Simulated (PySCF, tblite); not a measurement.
# MeSiCl(SBu)2: geometry, infrared bands, NMR shifts and electronic excitations, part 1 of 2

Wanted: the infrared bands, NMR shifts and electronic excitations of MeSiCl(SBu)2 (`CCCCS[Si](C)(Cl)SCCCC`), by calculation.

Programs: tblite 0.8.0 and PySCF 2.14.0, with density-fitted response routines of our own. Each step states its level of theory. These are calculated values for one molecule in the gas phase, unless marked as measured. Atoms are numbered from 0 throughout.

**Measured values to compare with.**

From U. Herzog, Habilitationsschrift, TU Bergakademie Freiberg, 2002/2003, for a solution: 29Si shift of Si5 against TMS 30.2 ppm.

How close the calculation comes is told below.

### 1 The starting structure

34 atoms, charge 0, multiplicity 1; geometry from: force field or distance geometry start.

Bonds of the start (Å): C0–C1 1.54, C1–C2 1.53, C2–C3 1.53, C3–S4 1.85, S4–Si5 2.17, Si5–C6 1.89, Si5–Cl7 2.02, Si5–S8 2.16, S8–C9 1.84, C9–C10 1.52, C10–C11 1.53, C11–C12 1.52, C0–H13 1.08, C0–H14 1.09, C0–H15 1.10, C1–H16 1.09, C1–H17 1.09, C2–H18 1.10, C2–H19 1.09, C3–H20 1.09, C3–H21 1.08, C6–H22 1.08, C6–H23 1.09, C6–H24 1.08, C9–H25 1.09, C9–H26 1.09, C10–H27 1.09, C10–H28 1.09, C11–H29 1.10, C11–H30 1.09 and more.

### 2 Geometry optimisation with GFN2-xTB

The job: settings as JSON, then the geometry in Å.

```
{"job": {"kind": "relax", "xc": "GFN2-xTB", "basis": "xTB"}, "charge": 0, "multiplicity": 1}
C      5.648500     1.101800     1.399300
C      4.524600     0.935300     0.362300
C      3.507900    -0.104200     0.831500
C      2.419300    -0.280000    -0.230600
S      1.169100    -1.503800     0.357900
Si    -0.131300    -1.478600    -1.379600
C     -1.503300    -2.727300    -1.027000
Cl     0.905200    -1.946100    -3.054100
S     -0.791700     0.552200    -1.688300
C     -1.712700     0.869900    -0.123200
C     -3.196600     0.606300    -0.306600
C     -3.968300     0.781500     1.003800
C     -5.467900     0.596600     0.805800
H      6.162200     0.161300     1.559500
H      6.360100     1.849500     1.060500
H      5.226400     1.439600     2.362500
H      4.030800     1.891200     0.207100
H      4.958300     0.606600    -0.580400
H      3.037600     0.226000     1.770000
H      3.994200    -1.056800     1.019800
H      1.896500     0.656600    -0.415300
H      2.840000    -0.665700    -1.151000
H     -1.085600    -3.724700    -0.949500
H     -2.003000    -2.527200    -0.079900
H     -2.249200    -2.716600    -1.807900
H     -1.281600     0.246000     0.657800
H     -1.524200     1.921800     0.112100
H     -3.340500    -0.406800    -0.673300
H     -3.581200     1.296400    -1.060300
H     -3.775400     1.783200     1.411500
H     -3.595100     0.060800     1.734200
H     -5.672700    -0.390900     0.393700
H     -5.995400     0.698800     1.737700
H     -5.845300     1.335800     0.108800
```

Started as:

```
$ OMP_NUM_THREADS=2 python probes_run.py task.json out
```

The driver reads the jobs from task.json and runs them one after another.

What it wrote:

```text
step      E/eV     max force
  0   -1165.86745    0.691
  1   -1165.89007    0.141
  2   -1165.89235    0.075
  3   -1165.89356    0.049
  4   -1165.89384    0.039
  5   -1165.89414    0.025
  6   -1165.89431    0.028
  7   -1165.89445    0.020
  8   -1165.89453    0.019
  9   -1165.89459    0.019
 10   -1165.89466    0.019
 11   -1165.89474    0.019
 12   -1165.89481    0.019
 13   -1165.89487    0.015
 14   -1165.89494    0.018
 15   -1165.89504    0.022
 16   -1165.89518    0.027
 17   -1165.89533    0.029
 18   -1165.89547    0.020
 19   -1165.89558    0.021
 20   -1165.89567    0.019
 21   -1165.89577    0.028
 22   -1165.89587    0.029
 23   -1165.89597    0.019
 24   -1165.89606    0.020
 25   -1165.89614    0.022
 26   -1165.89622    0.023
 27   -1165.89630    0.015
 28   -1165.89637    0.016
 29   -1165.89645    0.020
 30   -1165.89656    0.030
 31   -1165.89670    0.030
 32   -1165.89685    0.024
 33   -1165.89698    0.025
 34   -1165.89710    0.022
 35   -1165.89723    0.026
 36   -1165.89738    0.025
 37   -1165.89751    0.021
 38   -1165.89765    0.023
 39   -1165.89781    0.024
 40   -1165.89799    0.030
 41   -1165.89817    0.027
 42   -1165.89832    0.023
 43   -1165.89845    0.024
 44   -1165.89859    0.026
 45   -1165.89876    0.025
 46   -1165.89890    0.021
 47   -1165.89901    0.021
 48   -1165.89912    0.026
 49   -1165.89925    0.027
 50   -1165.89940    0.024
 51   -1165.89957    0.026
 52   -1165.89977    0.032
 53   -1165.90004    0.041
 54   -1165.90036    0.041
 55   -1165.90065    0.029
 56   -1165.90084    0.032
 57   -1165.90103    0.031
 58   -1165.90128    0.049
 59   -1165.90156    0.072
 60   -1165.90196    0.057
 61   -1165.90251    0.039
 62   -1165.90274    0.032
 63   -1165.90321    0.045
 64   -1165.90368    0.053
 65   -1165.90408    0.044
 66   -1165.90439    0.037
 67   -1165.90468    0.040
 68   -1165.90502    0.042
 69   -1165.90535    0.036
 70   -1165.90575    0.032
 71   -1165.90591    0.027
 72   -1165.90622    0.031
 73   -1165.90644    0.034
 74   -1165.90669    0.033
 75   -1165.90688    0.027
 76   -1165.90706    0.031
 77   -1165.90725    0.027
 78   -1165.90744    0.027
 79   -1165.90761    0.026
 80   -1165.90780    0.025
 81   -1165.90797    0.024
 82   -1165.90816    0.027
 83   -1165.90837    0.025
 84   -1165.90855    0.021
 85   -1165.90865    0.037
 86   -1165.90873    0.030
 87   -1165.90885    0.018
 88   -1165.90896    0.014
 89   -1165.90905    0.016
 90   -1165.90912    0.019
 91   -1165.90920    0.020
 92   -1165.90929    0.018
 93   -1165.90938    0.014
 94   -1165.90945    0.016
 95   -1165.90952    0.016
 96   -1165.90959    0.017
 97   -1165.90968    0.018
 98   -1165.90979    0.019
 99   -1165.90991    0.019
100   -1165.91003    0.022
101   -1165.91016    0.020
102   -1165.91030    0.022
103   -1165.91044    0.025
104   -1165.91058    0.024
105   -1165.91073    0.018
106   -1165.91084    0.018
107   -1165.91092    0.015
108   -1165.91098    0.018
109   -1165.91105    0.018
110   -1165.91112    0.013
111   -1165.91117    0.015
112   -1165.91122    0.016
113   -1165.91129    0.014
114   -1165.91137    0.017
115   -1165.91146    0.020
116   -1165.91153    0.017
117   -1165.91160    0.012
118   -1165.91166    0.014
119   -1165.91174    0.023
120   -1165.91183    0.026
121   -1165.91193    0.020
122   -1165.91201    0.014
123   -1165.91207    0.022
124   -1165.91214    0.027
125   -1165.91223    0.024
126   -1165.91233    0.018
127   -1165.91242    0.015
128   -1165.91250    0.017
129   -1165.91258    0.015
130   -1165.91263    0.012
131   -1165.91267    0.011
132   -1165.91270    0.011
133   -1165.91273    0.012
134   -1165.91276    0.010
135   -1165.91278    0.010
```

Step by step: (not every step is listed)

| step | energy from step 0 (eV) | largest force (eV/Å) |
| --- | --- | --- |
| 0 | 0.0000 | 0.6912 |
| 1 | -0.0226 | 0.1411 |
| 2 | -0.0249 | 0.0747 |
| 3 | -0.0261 | 0.0492 |
| 4 | -0.0264 | 0.0386 |
| 5 | -0.0267 | 0.0251 |
| 6 | -0.0269 | 0.0282 |
| 7 | -0.0270 | 0.0200 |
| 8 | -0.0271 | 0.0194 |
| 20 | -0.0282 | 0.0190 |
| 32 | -0.0294 | 0.0235 |
| 44 | -0.0311 | 0.0261 |
| 56 | -0.0334 | 0.0319 |
| 68 | -0.0376 | 0.0416 |
| 80 | -0.0403 | 0.0246 |
| 92 | -0.0418 | 0.0181 |
| 104 | -0.0431 | 0.0235 |
| 116 | -0.0441 | 0.0170 |
| 128 | -0.0450 | 0.0175 |
| 130 | -0.0452 | 0.0117 |
| 131 | -0.0452 | 0.0107 |
| 132 | -0.0453 | 0.0110 |
| 133 | -0.0453 | 0.0121 |
| 134 | -0.0453 | 0.0103 |
| 135 | -0.0453 | 0.0099 |

Close pairs (by a distance rule), those that changed most:

| bond | before (Å) | after (Å) | change (Å) |
| --- | --- | --- | --- |
| C0–H15 | 1.105 | 1.088 | -0.017 |
| C0–C1 | 1.538 | 1.523 | -0.015 |
| C2–C3 | 1.531 | 1.518 | -0.013 |
| C12–H32 | 1.076 | 1.087 | +0.012 |
| S8–C9 | 1.844 | 1.833 | -0.010 |
| C3–S4 | 1.846 | 1.836 | -0.010 |
| Si5–C6 | 1.888 | 1.897 | +0.009 |
| C2–H18 | 1.100 | 1.092 | -0.009 |

The next job starts from the end point, and lists it.

### 3 Harmonic vibrations with GFN2-xTB

The job: settings as JSON, then the geometry in Å.

```
{"job": {"kind": "ir", "xc": "GFN2-xTB", "basis": "xTB"}, "charge": 0, "multiplicity": 1}
C      5.495019     1.012272     1.594986
C      4.516624     0.786480     0.449457
C      3.298118    -0.017948     0.898566
C      2.335179    -0.236876    -0.254324
S      0.914745    -1.263682     0.291285
Si    -0.190664    -1.390003    -1.563640
C     -1.481729    -2.761194    -1.334485
Cl     1.045807    -1.830001    -3.108317
S     -0.998959     0.560085    -2.033312
C     -1.751902     1.050818    -0.435470
C     -3.150804     0.486738    -0.262493
C     -3.798082     0.991847     1.025933
C     -5.208783     0.440996     1.193986
H      5.845678     0.061299     1.989410
H      6.356268     1.581503     1.253204
H      5.016593     1.561786     2.402441
H      4.187469     1.750468     0.054907
H      5.020807     0.253021    -0.359475
H      2.782693     0.507780     1.704921
H      3.618520    -0.987178     1.286558
H      1.939122     0.710252    -0.621960
H      2.822564    -0.767048    -1.072073
H     -1.033626    -3.734052    -1.511558
H     -1.881353    -2.762031    -0.325037
H     -2.306980    -2.641491    -2.030007
H     -1.087329     0.724735     0.364641
H     -1.775168     2.139686    -0.463258
H     -3.103690    -0.603782    -0.240418
H     -3.762384     0.779085    -1.118927
H     -3.833329     2.083414     1.008484
H     -3.184353     0.691604     1.878133
H     -5.194866    -0.646592     1.218163
H     -5.649682     0.799881     2.120726
H     -5.841881     0.756904     0.367801
```

What it wrote:

```text
mode    cm-1     km/mol
  1      10.3      0.07
  2      17.5      0.38
  3      25.2      0.67
  4      43.4      0.69
  5      53.9      0.44
  6      56.0      0.64
  7      83.5      0.02
  8      98.1      0.59
  9     105.5      0.53
 10     108.6      0.28
 11     115.6      0.59
 12     135.8      3.75
 13     139.9      5.86
 14     152.7      3.15
 15     163.1      4.57
 16     167.5      8.82
 17     208.9      7.50
 18     225.2     12.32
 19     234.1      0.12
 20     238.2      1.23
 21     306.1      2.33
 22     342.0      2.74
 23     391.1      1.89
 24     399.6      6.62
 25     409.3      5.72
 26     505.1    111.66
 27     526.4     96.11
 28     734.5      1.65
 29     743.4      7.82
 30     755.8     57.18
 31     767.6      8.26
 32     770.8      5.76
 33     811.0      2.51
 34     812.7      1.70
 35     827.1    115.24
 36     835.2     98.29
 37     926.1      0.38
 38     928.8      1.09
 39     940.3      4.83
 40     940.5      4.65
 41    1055.1      0.73
 42    1059.3      0.73
 43    1069.6      0.88
 44    1074.7      0.65
 45    1101.6      0.03
 46    1104.4      0.19
 47    1120.8      5.35
 48    1121.8      5.67
 49    1209.5      0.49
 50    1210.2      0.48
 51    1227.1      3.85
 52    1227.3      9.18
 53    1262.1      0.46
 54    1263.6      0.72
 55    1276.0      0.73
 56    1277.4      0.62
 57    1304.3      3.44
 58    1305.0      3.18
 59    1360.4      1.98
 60    1362.0      5.22
 61    1366.1     30.07
 62    1415.7      1.16
 63    1416.1      1.56
 64    1444.3      2.05
 65    1453.4      1.38
 66    1463.6      1.18
 67    1466.5      1.77
 68    1491.4      0.72
 69    1493.7      0.06
 70    1496.1      0.17
 71    1497.1      0.65
 72    1502.0      3.33
 73    1502.9      3.63
 74    1505.4      1.71
 75    1505.5      1.80
 76    2964.9      8.98
 77    2966.7      4.86
 78    2970.6      3.77
 79    2973.1      8.01
 80    2980.9     10.01
 81    2981.6      9.21
 82    2981.8     19.76
 83    2984.6     36.91
 84    2986.9     39.93
 85    2990.7     31.09
 86    2993.8     41.86
 87    3001.5     27.47
 88    3032.2     49.74
 89    3035.1     48.06
 90    3035.9     43.16
 91    3036.5     49.01
 92    3041.0     29.77
 93    3042.1     35.54
 94    3042.5     10.11
 95    3045.1     13.96
 96    3046.6     13.05
```

The strongest bands and the atoms that carry them (share of the mass-weighted mode):

| cm⁻¹ | km/mol | atoms |
| --- | --- | --- |
| 505 | 111.7 | Si5 58 %, S8 22 %, Cl7 16 % |
| 526 | 96.1 | Si5 55 %, S4 27 % |
| 756 | 57.2 | C6 43 %, Si5 38 % |
| 827 | 115.2 | H23 38 %, H22 35 %, C6 16 % |
| 835 | 98.3 | H24 47 %, H22 18 %, C6 17 %, H23 13 % |
| 3032 | 49.7 | H31 70 %, H33 20 % |
| 3035 | 48.1 | H13 46 %, H15 43 % |
| 3036 | 49.0 | H14 56 %, H15 20 %, H13 14 % |

### 4 Optimising the geometry at PBE0-D3(BJ)/def2-SVP

The job: settings as JSON, then the geometry in Å.

```
{"job": {"xc": "PBE0", "basis": "def2-SVP", "d3": "d3bj", "grid": 1, "shake": 0.01, "kind": "geom"}, "charge": 0, "multiplicity": 1}
C      5.515430     0.986720     1.599170
C      4.510950     0.781950     0.447300
C      3.277920    -0.020270     0.889910
C      2.368410    -0.234620    -0.257850
S      0.911930    -1.270360     0.280730
Si    -0.194570    -1.385180    -1.566030
C     -1.472150    -2.763190    -1.334240
Cl     1.061270    -1.824550    -3.113370
S     -1.000790     0.565490    -2.013960
C     -1.754600     1.048380    -0.425450
C     -3.159670     0.483820    -0.253670
C     -3.792280     0.992760     1.032630
C     -5.237060     0.451210     1.184390
H      5.828990     0.064060     1.996420
H      6.351820     1.570740     1.253470
H      5.016070     1.575840     2.409920
H      4.189410     1.761580     0.052850
H      5.011550     0.258860    -0.353650
H      2.780540     0.499950     1.707210
H      3.593580    -0.980280     1.291470
H      1.922730     0.710870    -0.631600
H      2.830140    -0.787390    -1.081220
H     -1.026530    -3.722490    -1.533140
H     -1.886330    -2.758750    -0.331130
H     -2.291070    -2.653400    -2.026460
H     -1.097810     0.738790     0.364420
H     -1.778890     2.122500    -0.446440
H     -3.096160    -0.596250    -0.229040
H     -3.758890     0.772690    -1.126930
H     -3.841330     2.097110     0.993880
H     -3.190320     0.688390     1.880380
H     -5.189110    -0.659080     1.200860
H     -5.649730     0.812020     2.128300
H     -5.839720     0.753730     0.370730
```

What it wrote:

```text
step   0  E = -1900.12363798  max force = 0.041298
step   1  E = -1900.13659973  max force = 0.005648
step   2  E = -1900.13717266  max force = 0.001642
step   3  E = -1900.13731271  max force = 0.000859
step   4  E = -1900.13736768  max force = 0.000928
step   5  E = -1900.13742839  max force = 0.001311
step   6  E = -1900.13746689  max force = 0.001327
step   7  E = -1900.13751319  max force = 0.000798
step   8  E = -1900.13758162  max force = 0.000470
step   9  E = -1900.13762355  max force = 0.000329
step  10  E = -1900.13765945  max force = 0.000456
step  11  E = -1900.13767612  max force = 0.000461
step  12  E = -1900.13767287  max force = 0.000284
step  13  E = -1900.13767288  max force = 0.000205
step  14  E = -1900.13767669  max force = 0.000190
optimisation converged
```

Wall time 15 min (2 threads of Intel Xeon Platinum 8259CL at 2.50GHz, shared host); peak memory 3 GiB.

The steps of the relaxation:

| step | energy from step 0 (eV) | largest force component (eV/Å) |
| --- | --- | --- |
| 0 | 0.0000 | 2.1236 |
| 1 | -0.3527 | 0.2904 |
| 2 | -0.3683 | 0.0844 |
| 3 | -0.3721 | 0.0442 |
| 4 | -0.3736 | 0.0477 |
| 5 | -0.3753 | 0.0674 |
| 6 | -0.3763 | 0.0682 |
| 7 | -0.3776 | 0.0410 |
| 8 | -0.3794 | 0.0242 |
| 9 | -0.3806 | 0.0169 |
| 10 | -0.3815 | 0.0234 |
| 11 | -0.3820 | 0.0237 |
| 12 | -0.3819 | 0.0146 |
| 13 | -0.3819 | 0.0105 |
| 14 | -0.3820 | 0.0098 |

Distances of close pairs at the start and the end, largest changes first:

| bond | before (Å) | after (Å) | change (Å) |
| --- | --- | --- | --- |
| C0–H13 | 1.052 | 1.102 | +0.050 |
| C12–H33 | 1.057 | 1.102 | +0.045 |
| C2–C3 | 1.480 | 1.517 | +0.037 |
| Si5–Cl7 | 2.041 | 2.075 | +0.035 |
| Si5–C6 | 1.893 | 1.861 | -0.032 |
| C3–S4 | 1.867 | 1.835 | -0.032 |
| C11–C12 | 1.550 | 1.520 | -0.030 |
| C9–H25 | 1.073 | 1.103 | +0.030 |

The next job starts from the end point, and lists it.

| at the end point | value |
| --- | --- |
| point group (found at 0.08 Å tolerance) | C1 |
| rotational constants (GHz, main isotopes) | 0.480, 0.256, 0.195 |
| dipole moment (D) | 2.31 |

(Continued in part 2 of 2.)
